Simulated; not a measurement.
# KMg14SbO16: energies, forces and stress near the listed structure, part 2 of 2

Aim: see how energy, forces, stress and gap of KMg14SbO16 answer to distortions that keep the symmetry. Nothing is relaxed unless a step says so.

DFT PBE, scalar-relativistic, plane waves, PAW.

### Step 3. Variant: ecutrho_ratio 8, mixing.algorithm msr1, mixing.beta 0.2

input.yaml

```yaml
crystal:
  lattice:
    - [4.7863992289, 0.0, 0.0]
    - [0.0, 8.9078743695, 0.0]
    - [0.0, 0.0, 8.9059851846]
  atoms:
    - { symbol: K, position: [0.0, 0.0, 0.0] }
    - { symbol: Mg, position: [0.0, 0.5, 0.0] }
    - { symbol: Mg, position: [0.0, 0.5, 0.5] }
    - { symbol: Mg, position: [0.5, 0.0, 0.2540760401] }
    - { symbol: Mg, position: [0.5, 0.0, 0.7459239599] }
    - { symbol: Mg, position: [0.5, 0.5, 0.2540912123] }
    - { symbol: Mg, position: [0.5, 0.5, 0.7459087877] }
    - { symbol: Mg, position: [0.5, 0.2454064019, 0.0] }
    - { symbol: Mg, position: [0.5, 0.2703517254, 0.5] }
    - { symbol: Mg, position: [0.5, 0.7545935981, 0.0] }
    - { symbol: Mg, position: [0.5, 0.7296482746, 0.5] }
    - { symbol: Mg, position: [0.0, 0.2517714678, 0.2403853732] }
    - { symbol: Mg, position: [0.0, 0.2517714678, 0.7596146268] }
    - { symbol: Mg, position: [0.0, 0.7482285322, 0.2403853732] }
    - { symbol: Mg, position: [0.0, 0.7482285322, 0.7596146268] }
    - { symbol: Sb, position: [0.0, 0.0, 0.5] }
    - { symbol: O, position: [0.0, 0.2964336303, 0.0] }
    - { symbol: O, position: [0.0, 0.2502658999, 0.5] }
    - { symbol: O, position: [0.0, 0.7035663697, 0.0] }
    - { symbol: O, position: [0.0, 0.7497341001, 0.5] }
    - { symbol: O, position: [0.5, 0.2546990044, 0.2513939514] }
    - { symbol: O, position: [0.5, 0.2546990044, 0.7486060486] }
    - { symbol: O, position: [0.5, 0.7453009956, 0.2513939514] }
    - { symbol: O, position: [0.5, 0.7453009956, 0.7486060486] }
    - { symbol: O, position: [0.5, 0.0, 0.0] }
    - { symbol: O, position: [0.5, 0.0, 0.5] }
    - { symbol: O, position: [0.5, 0.5, 0.0] }
    - { symbol: O, position: [0.5, 0.5, 0.5] }
    - { symbol: O, position: [0.0, 0.0, 0.2701534556] }
    - { symbol: O, position: [0.0, 0.0, 0.7298465444] }
    - { symbol: O, position: [0.0, 0.5, 0.2798161122] }
    - { symbol: O, position: [0.0, 0.5, 0.7201838878] }
basis:
  ecutwfc: 420
  ecutrho_ratio: 8
kpoints:
  mp_grid: { grid: [8, 4, 4] }
hamiltonian:
  xc: pbe
scf:
  occupations: { method: gaussian, width: 0.02 }
  mixing: { algorithm: msr1, beta: 0.2 }
output:
  forces: true
  eigenvalues: true
  stress: true
```

On the command line:

```
dft run input.yaml --threads 4 --pin off --max-ram 7168MiB --backend cpu --events-out ev --progress --plain --runs-dir out
```

The log of the run:

```text
Warning: RAYON_NUM_THREADS=4 ignored (pool sized by the plan → 4); use --threads N
Engine: dft, aarch64-unknown-linux-gnu
Pseudopotentials: kind: paw
Pseudopotential: K, paw, valence charge 9, recommended cutoff 420 eV (normal), K.paw
Pseudopotential: Mg, paw, valence charge 10, recommended cutoff 420 eV (normal), Mg.paw
Pseudopotential: Sb, paw, valence charge 15, recommended cutoff 420 eV (normal), Sb.paw
Pseudopotential: O, paw, valence charge 6, recommended cutoff 420 eV (normal), O.paw
Functional definition: PBE
  parameter kappa = 0.804
  parameter beta = 0.06672455060314922
  exchange = pbe_x(kappa = kappa, mu = beta*pi^2/3)
  correlation = pbe_c(beta = beta)
Crystal: 32 atoms, lattice volume = 379.721 Å³
Basis set: ecut = 420 eV, 7343 PW (Γ), exchange–correlation on 96×180×180 points (8 copies of the dense FFT grid, shifted against one another)
Bands: 162, of which v1, the nominal top of the filled ones, is band 130 counted from 1 (129 counted from 0)
Symmetry: 8 space group operations
Space group: Pmmm (ITA 47), of the structure as read, at distance tolerance 7.2e-5 Å
k-points: 45 of 128
Non-local potential: K, projectors of the file, l = 0: 3, l = 1: 2, l = 2: 2
Non-local potential: Mg, projectors of the file, l = 0: 3, l = 1: 2, l = 2: 1
Non-local potential: Sb, projectors of the file, l = 0: 2, l = 1: 2, l = 2: 2, l = 3: 2
Non-local potential: O, projectors of the file, l = 0: 2, l = 1: 2, l = 2: 1
PAW form: soft (Blöchl's): semilocal exchange-correlation on the pseudo side does not see the compensation charge
PAW one-centre angular grid: K, 110 points (default); XC on 64 Gauss nodes
PAW one-centre angular grid: Mg, 110 points (default); XC on 64 Gauss nodes
PAW one-centre angular grid: Sb, 590 points (default); XC on 64 Gauss nodes
PAW one-centre angular grid: O, 110 points (default); XC on 64 Gauss nodes
Initial density: superposition of atomic densities (neutral atoms: chi_scale 0, normalization atom), corrected by the library's trained network
Initial wavefunctions: pseudopotential atomic-orbital guess
Functional: x = pbe(κ = 0.804, μ = 0.2195149727645171), c = pbe(β = 0.06672455060314922)
SCF iter   1: F=—  HF=-44066.543254 eV  |F-HF|=—  |Δ(HF+E_count)|=         —  Δρ=3.33e-3  dr2=7.88e-2  ethr=1.77e-3  ⟨swp⟩=5.9  Hψ=30894  notcnv=0  defer=369
preconditioner: auto → Resta (q_TF=auto, 2.561 Å⁻¹)  ε∞=3.6  [insulator: Δε(μ)=0.336 eV  Ē_g=13.671 eV  σ=0.020 eV  W_gap=1.00  n_scr=102 (ndim 8)  ℏωp=22.2 eV  f_vac=0.000  D(μ)=0.00/eV (n_scr^D=0)  ε∞_Penn≈3.6]
SCF iter   2: F=—  HF=-44066.534879 eV  |F-HF|=—  |Δ(HF+E_count)|=   8.38e-3  Δρ=2.44e-3  dr2=4.41e-2  ethr=3.03e-5  ⟨swp⟩=2.0  Hψ=8656  notcnv=0  defer=1131
SCF iter   3: F=—  HF=-44066.523544 eV  |F-HF|=—  |Δ(HF+E_count)|=   1.13e-2  Δρ=7.92e-4  dr2=3.76e-3  ethr=1.70e-5  ⟨swp⟩=2.0  Hψ=9035  notcnv=0  defer=636
automatic band count: iteration 3 solves 151 bands in place of 162: the levels show a gap, and the empty bands left out lie too high to hold charge; the band table lists the bands solved (type scf.n_extra_bands for more)
SCF iter   4: F=—  HF=-44066.522609 eV  |F-HF|=—  |Δ(HF+E_count)|=   9.35e-4  Δρ=2.92e-4  dr2=3.93e-4  ethr=1.44e-6  ⟨swp⟩=2.0  Hψ=9496  notcnv=0  defer=644
SCF iter   5: F=—  HF=-44066.522555 eV  |F-HF|=—  |Δ(HF+E_count)|=   5.36e-5  Δρ=1.55e-4  dr2=9.99e-5  ethr=1.51e-7  ⟨swp⟩=2.1  Hψ=9834  notcnv=0  defer=657
SCF iter   6: F=—  HF=-44066.522728 eV  |F-HF|=—  |Δ(HF+E_count)|=   1.73e-4  Δρ=4.04e-5  dr2=4.97e-6  ethr=3.84e-8  ⟨swp⟩=2.1  Hψ=9414  notcnv=0  defer=689
SCF iter   7: F=—  HF=-44066.522729 eV  |F-HF|=—  |Δ(HF+E_count)|=   8.70e-7  Δρ=2.24e-5  dr2=1.52e-6  ethr=1.91e-9  ⟨swp⟩=2.0  Hψ=9428  notcnv=0  defer=689
SCF iter   8: F=-44066.522729 eV  HF=-44066.522729 eV  |F-HF|=1.34e-8  |Δ(HF+E_count)|=   3.37e-8  Δρ=5.09e-6  dr2=8.28e-8  ethr=3.85e-11  ⟨swp⟩=9.6  Hψ=33948  notcnv=0
SCF 1 converged in 8 iterations: F = -44066.522729 eV  dr2 = 8.28e-8
SCF converged after 8 iterations
Free energy (F): -44066.522729 eV
Harris-Foulkes:  -44066.522729 eV  (|F-HF|=1.34e-8)
Internal energy: -44066.522729 eV  (E = F + TS)
E sigma→0 (E₀):  -44066.522729 eV
Fermi energy:    9.724611 eV
--- Per-component energies (eV) ---
  E_band       = -4821.403234
  E_kinetic    = 4337.928486
  E_local      = -26972.642283  (includes V_loc(G=0)·N_el)
  E_nonlocal   = 2469.640110
  E_hartree    = 9572.007466
  E_xc         = -1877.469772
  E_vxc        = -2313.977509  (∫ρ·V_xc dr)
  E_paw        = -11977.951561  (= ΣΔE_a)
  E_vpaw       = -1486.370878  (= ΣTr[D̂ρ^β])
  E_aug_tail   = 0.002205  (compensation charges beyond the density's cutoff)
  E_ewald      = -19618.037381
  E_smearing   = -0.000000  (= −TS)
  E_closure    = -0.000000  (closes the sum)
  Σ components = -44066.522729   (vs F -44066.522729, Δ=0.00e0)
--- Forces (eV/Å), atoms counted from 1 ---
  atom   1  K      0.00000000     0.00000000     0.00000000
  atom   2  Mg     0.00000000     0.00000000     0.00000000
  atom   3  Mg    -0.00000000     0.00000000     0.00000000
  atom   4  Mg     0.00000000     0.00000000    -0.21311100
  atom   5  Mg     0.00000000     0.00000000     0.21311100
  atom   6  Mg     0.00000000     0.00000000    -0.48593225
  atom   7  Mg     0.00000000     0.00000000     0.48593225
  atom   8  Mg     0.00000000     1.01981241     0.00000000
  atom   9  Mg     0.00000000    -0.51476223     0.00000000
  atom  10  Mg     0.00000000    -1.01981241     0.00000000
  atom  11  Mg     0.00000000     0.51476223     0.00000000
  atom  12  Mg     0.00000000     0.94471419     0.40520538
  atom  13  Mg     0.00000000     0.94471419    -0.40520538
  atom  14  Mg     0.00000000    -0.94471419     0.40520538
  atom  15  Mg     0.00000000    -0.94471419    -0.40520538
  atom  16  Sb     0.00000000     0.00000000     0.00000000
  atom  17  O      0.00000000    -3.28531042     0.00000000
  atom  18  O      0.00000000     0.92353711     0.00000000
  atom  19  O      0.00000000     3.28531042     0.00000000
  atom  20  O      0.00000000    -0.92353711     0.00000000
  atom  21  O      0.00000000    -0.55830740    -0.04289609
  atom  22  O      0.00000000    -0.55830740     0.04289609
  atom  23  O      0.00000000     0.55830740    -0.04289609
  atom  24  O     -0.00000000     0.55830740     0.04289609
  atom  25  O     -0.00000000     0.00000000     0.00000000
  atom  26  O      0.00000000     0.00000000     0.00000000
  atom  27  O      0.00000000     0.00000000     0.00000000
  atom  28  O      0.00000000     0.00000000     0.00000000
  atom  29  O      0.00000000     0.00000000    -2.23687196
  atom  30  O      0.00000000     0.00000000     2.23687196
  atom  31  O      0.00000000     0.00000000    -1.42031885
  atom  32  O      0.00000000     0.00000000     1.42031885
  max |Σ_I F_I| component: 8.88e-16 eV/Å
--- Stress (GPa, compression-positive) ---
      -10.842111       0.000000       0.000000
        0.000000      -7.415658       0.000000
        0.000000       0.000000      -5.669357
  P = ⅓ Tr σ = -7.9757 GPa (-79.757 kbar)
--- Band table (eV; the first three rows and the last of 45) ---
  k-point 0: bands = ["-67.4306", "-67.4306", "-67.2062", "-67.2062", "-67.2062", "-67.2062", "-67.0916", "-67.0915", "-66.9803", "-66.9803", "-66.7200", "-66.7200", "-65.9078", "-65.5049", "-34.2264", "-34.2264", "-34.1669", "-34.1669", "-34.1651", "-34.1643", "-33.9844", "-33.9844", "-33.9841", "-33.9841", "-33.9596", "-33.9594", "-33.9591", "-33.9589", "-33.9406", "-33.9403", "-33.9401", "-33.9398", "-33.8749", "-33.8748", "-33.8410", "-33.8395", "-33.8277", "-33.8277", "-33.7764", "-33.7764", "-33.7306", "-33.7306", "-33.6999", "-33.6992", "-33.4993", "-33.4992", "-33.4669", "-33.4667", "-33.4617", "-33.4612", "-32.7244", "-32.6869", "-32.5953", "-32.3239", "-32.2806", "-32.2134", "-20.7175", "-20.6510", "-20.6361", "-20.6256", "-20.6153", "-20.4412", "-10.8093", "-10.4068", "-9.8410", "-9.6861", "-9.6770", "-9.4966", "-9.3962", "-9.3667", "-9.3341", "-9.2920", "-9.1929", "-9.1085", "-8.8731", "-8.7686", "-8.7246", "-8.3422", "-4.2886", "-4.1776", "-4.1700", "-0.3464", "1.8182", "2.3232", "2.6684", "2.9800", "3.0575", "3.1659", "3.3850", "3.5686", "3.6577", "3.8685", "3.8804", "3.9151", "3.9152", "3.9884", "3.9914", "4.1052", "4.1326", "4.1745", "4.3617", "4.4878", "4.4949", "4.6172", "4.6174", "4.6648", "4.6901", "4.7350", "4.7447", "4.8431", "5.1601", "5.1902", "5.2428", "5.3962", "5.4161", "5.4973", "5.5334", "5.5913", "5.7039", "5.7413", "5.7952", "5.8196", "5.9188", "6.0497", "6.0612", "6.2629", "6.2987", "6.6330", "6.8498", "7.8212", "9.8055", "11.8625", "11.9925", "12.4949", "12.8246", "12.8993", "12.9218", "13.3912", "13.5054", "13.6797", "13.7408", "13.7771", "13.8870", "14.1828", "14.6660", "15.1655", "15.2318", "15.3023", "15.3801", "15.5311", "15.6462"]
  k-point 1: bands = ["-67.4306", "-67.4306", "-67.2062", "-67.2062", "-67.2062", "-67.2062", "-67.0916", "-67.0915", "-66.9803", "-66.9803", "-66.7200", "-66.7200", "-65.9078", "-65.5049", "-34.2264", "-34.2264", "-34.1669", "-34.1669", "-34.1650", "-34.1644", "-33.9843", "-33.9843", "-33.9841", "-33.9841", "-33.9596", "-33.9594", "-33.9591", "-33.9589", "-33.9405", "-33.9403", "-33.9402", "-33.9398", "-33.8749", "-33.8748", "-33.8410", "-33.8395", "-33.8277", "-33.8277", "-33.7764", "-33.7764", "-33.7306", "-33.7306", "-33.6999", "-33.6992", "-33.4992", "-33.4992", "-33.4669", "-33.4667", "-33.4617", "-33.4613", "-32.7244", "-32.6869", "-32.5953", "-32.3239", "-32.2806", "-32.2134", "-20.7171", "-20.6510", "-20.6361", "-20.6256", "-20.6153", "-20.4416", "-10.8319", "-10.3565", "-9.8258", "-9.6986", "-9.6759", "-9.5715", "-9.4197", "-9.3266", "-9.2968", "-9.2885", "-9.1994", "-9.1114", "-8.8812", "-8.7624", "-8.7292", "-8.3424", "-4.2886", "-4.1937", "-4.1700", "-0.2327", "1.8148", "2.3196", "2.5505", "3.0353", "3.1277", "3.2222", "3.4086", "3.4294", "3.6210", "3.6748", "3.7472", "3.7935", "3.8489", "3.9319", "4.0056", "4.1361", "4.1981", "4.3080", "4.3839", "4.4730", "4.4899", "4.5601", "4.5783", "4.6925", "4.7928", "4.8644", "5.0047", "5.0554", "5.1522", "5.1636", "5.2433", "5.3470", "5.4828", "5.4846", "5.4991", "5.5750", "5.6210", "5.7392", "5.7508", "5.7842", "5.8578", "5.9976", "6.0868", "6.1368", "6.2504", "6.6047", "6.8474", "8.1013", "9.9952", "11.3532", "12.0747", "12.6489", "12.6902", "12.9564", "12.9726", "13.2672", "13.5323", "13.5782", "13.7435", "13.9027", "14.0789", "14.5834", "14.9210", "14.9802", "15.0207", "15.2629", "15.4388", "15.5237", "15.6164"]
  k-point 2: bands = ["-67.4306", "-67.4306", "-67.2062", "-67.2062", "-67.2062", "-67.2062", "-67.0916", "-67.0915", "-66.9803", "-66.9803", "-66.7200", "-66.7200", "-65.9078", "-65.5049", "-34.2264", "-34.2264", "-34.1669", "-34.1669", "-34.1648", "-34.1646", "-33.9842", "-33.9842", "-33.9842", "-33.9842", "-33.9595", "-33.9594", "-33.9590", "-33.9589", "-33.9405", "-33.9402", "-33.9402", "-33.9399", "-33.8749", "-33.8748", "-33.8410", "-33.8395", "-33.8277", "-33.8277", "-33.7764", "-33.7764", "-33.7306", "-33.7306", "-33.6999", "-33.6992", "-33.4992", "-33.4992", "-33.4668", "-33.4667", "-33.4615", "-33.4614", "-32.7244", "-32.6869", "-32.5953", "-32.3239", "-32.2806", "-32.2134", "-20.7168", "-20.6510", "-20.6361", "-20.6256", "-20.6153", "-20.4420", "-10.8513", "-10.3059", "-9.8121", "-9.7159", "-9.6640", "-9.6276", "-9.4522", "-9.3015", "-9.2770", "-9.2646", "-9.2114", "-9.1147", "-8.8888", "-8.7563", "-8.7343", "-8.3426", "-4.2885", "-4.2094", "-4.1700", "-0.1077", "1.8114", "2.3162", "2.3999", "3.1240", "3.2221", "3.3321", "3.3690", "3.4620", "3.5296", "3.5453", "3.5589", "3.6196", "3.7251", "4.0062", "4.0314", "4.1792", "4.1920", "4.1963", "4.3927", "4.4203", "4.5528", "4.6096", "4.6674", "4.8871", "4.9462", "5.0565", "5.1087", "5.1196", "5.1372", "5.2666", "5.2833", "5.3272", "5.3335", "5.3453", "5.4402", "5.5280", "5.6110", "5.6984", "5.7251", "5.7687", "5.8040", "5.9066", "5.9851", "6.2041", "6.2366", "6.5703", "6.8453", "8.3661", "10.2941", "10.8601", "12.2213", "12.4723", "12.6791", "12.9467", "12.9982", "13.1836", "13.5620", "13.6485", "13.7471", "14.2378", "14.3187", "14.4738", "14.8412", "14.9381", "15.2625", "15.3621", "15.4247", "15.4754", "15.5543"]
  k-point 44: bands = ["-67.4306", "-67.4306", "-67.2062", "-67.2062", "-67.2062", "-67.2062", "-67.0916", "-67.0915", "-66.9803", "-66.9803", "-66.7200", "-66.7200", "-65.9078", "-65.5049", "-34.2267", "-34.2267", "-34.1670", "-34.1670", "-34.1648", "-34.1646", "-33.9845", "-33.9845", "-33.9843", "-33.9843", "-33.9594", "-33.9593", "-33.9593", "-33.9592", "-33.9405", "-33.9404", "-33.9402", "-33.9401", "-33.8749", "-33.8749", "-33.8410", "-33.8395", "-33.8277", "-33.8276", "-33.7765", "-33.7765", "-33.7305", "-33.7304", "-33.6996", "-33.6994", "-33.4994", "-33.4994", "-33.4668", "-33.4667", "-33.4616", "-33.4614", "-32.7247", "-32.6869", "-32.5953", "-32.3239", "-32.2809", "-32.2134", "-20.7148", "-20.6437", "-20.6367", "-20.6263", "-20.6153", "-20.4315", "-10.5273", "-10.2581", "-10.0489", "-9.6481", "-9.6295", "-9.4472", "-9.3874", "-9.3828", "-9.3651", "-9.3230", "-9.2678", "-9.1434", "-9.1342", "-8.8132", "-8.7543", "-8.4038", "-4.2262", "-4.1632", "-3.4862", "-1.0265", "2.3511", "2.6350", "2.6788", "2.7885", "2.8727", "2.8858", "2.9514", "2.9677", "3.2549", "3.3072", "3.3294", "3.3945", "3.4867", "3.5538", "3.9330", "3.9357", "4.5784", "4.5793", "4.6275", "4.7101", "4.7384", "4.8143", "4.9117", "4.9561", "5.0701", "5.0703", "5.0726", "5.1471", "5.2550", "5.3392", "5.3486", "5.4268", "5.4341", "5.4689", "5.5580", "5.6351", "5.6564", "5.6620", "5.7432", "5.8508", "5.9145", "5.9798", "5.9843", "5.9967", "6.0669", "6.3210", "6.4101", "9.6278", "10.3462", "11.8502", "12.0884", "12.2428", "12.7214", "12.8021", "12.9311", "13.0514", "13.2860", "13.6768", "13.8649", "13.9678", "14.0967", "14.2759", "14.3547", "14.4132", "14.7977", "15.2669", "15.3534", "15.6184", "15.7320"]
```

Run time: 98 s. Hardware: 4 threads of Arm Neoverse N1, shared host; peak memory 2.8 GiB.

```csv
run,ending,energy change,pressure (GPa),gap (eV),force (eV/Å),cycles,time
step 2,converged,0,-8.0,0.16,3.29,7,86 s
variant,converged,0.0 meV/atom,-8.0,0.16,3.29,8,98 s
```

Changing the numerical grids and mixing hardly moves the energy: 0.0 meV/atom.

### Step 4. Results

This closing draws on all 2 parts.

| step | case | energy (meV/atom) | pressure (GPa) | largest force (eV/Å) | gap on the mesh (eV) |
| --- | --- | --- | --- | --- | --- |
|  | listed cell, run earlier | 0 | -0.2 | 0.12 | 0.63 |
| 2 | a change within the space group | +93.2 | -8.0 | 3.29 | 0.16 |

Energies are counted from the listed cell, with the smearing taken to zero. 

What this shows: At the listed geometry the pressure is -0.2 GPa and the largest force 0.12 eV/Å: not this functional's equilibrium. No comparable point lies below the listed cell. These runs have no spin-orbit coupling; with Sb it would split and shift bands.

The gaps are Kohn-Sham values of a semilocal functional, not quasiparticle or optical gaps. Such gaps usually fall short of the measured ones; spin-orbit coupling, left out here, narrows gaps with Sb, so the two errors partly cancel.
